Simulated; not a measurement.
# Re2GeSe3: the cost of one run

Program: an electronic-structure code. Level of theory: DFT PBE, scalar-relativistic, plane waves, PAW, unless a step names another level. These are calculated values, not measurements.

1 further run of the same task is left out (it didn't finish).

## Step 1: The starting structure

Symmetry: P4mm, No. 99, tetragonal system. Conventional cell: a = 3.035 Å, b = 3.035 Å, c = 13.114 Å, α = 90.00°, β = 90.00°, γ = 90.00°. Re (site symmetry 4mm) has 4 Se at 2.58 Å and 4 Ge at 2.75 Å as nearest neighbours. Re (site symmetry 4mm) has 8 Se at 2.65 to 2.66 Å and 4 Re at 3.04 Å as nearest neighbours. Ge (site symmetry 4mm) is surrounded by 4 Re at 2.75 Å and 4 Ge at 3.04 Å and 1 Se at 3.15 Å. Se (site symmetry 4mm) has 4 Re at 2.65 Å as nearest neighbours. Se (site symmetry 4mm) has 4 Re at 2.66 Å as nearest neighbours. 

Coordinates:

```xyz
6
Lattice="3.0352 0.0000 0.0000 0.0000 3.0352 0.0000 0.0000 0.0000 13.1139" Properties=species:S:1:pos:R:3 pbc="T T T"
Re    0.0000    0.0000    0.1213
Re    1.5176    1.5176    6.3496
Ge    1.5176    1.5176    1.8401
Se    0.0000    0.0000    7.9029
Se    0.0000    0.0000    4.7697
Se    1.5176    1.5176   11.8012
```

It came out lowest among 19 distinct ends of the trial cells. At a tolerance of 0.05 Å it has space group P4mm (No. 99).

## Step 2: Relaxing to 0.001 eV/Å, on the response runs' mesh and smearing

File input.yaml:

```yaml
crystal:
  lattice:
    - [3.0351842163, 0.0, 0.0]
    - [0.0, 3.0351842163, 0.0]
    - [0.0, 0.0, 13.1138844641]
  atoms:
    - { symbol: Re, position: [0.0, 0.0, 0.0092483092] }
    - { symbol: Re, position: [0.5, 0.5, 0.4841881337] }
    - { symbol: Ge, position: [0.5, 0.5, 0.1403136776] }
    - { symbol: Se, position: [0.0, 0.0, 0.6026386851] }
    - { symbol: Se, position: [0.0, 0.0, 0.3637139426] }
    - { symbol: Se, position: [0.5, 0.5, 0.899899222] }
basis:
  ecutwfc: 420
kpoints:
  mp_grid: { grid: [10, 10, 4] }
hamiltonian:
  xc: pbe
scf:
  occupations: { method: gaussian, width: 0.1 }
output:
  forces: true
  stress: true
  eigenvalues: true
relax:
  adjacent_minimum: "off"
  f_tol: 0.001
  max_steps: 60
  cell: { stress_tol: 0.01 }
```

The run is started by

```sh
$ dft run input.yaml --threads 3 --pin off --max-ram 7680MiB --backend cpu --events-out ev --progress --plain --runs-dir out
```

What time and memory should one allow on 3 threads of Intel Xeon at 2.70GHz, shared host?

About 84 s, with a peak of 0.7 GiB.
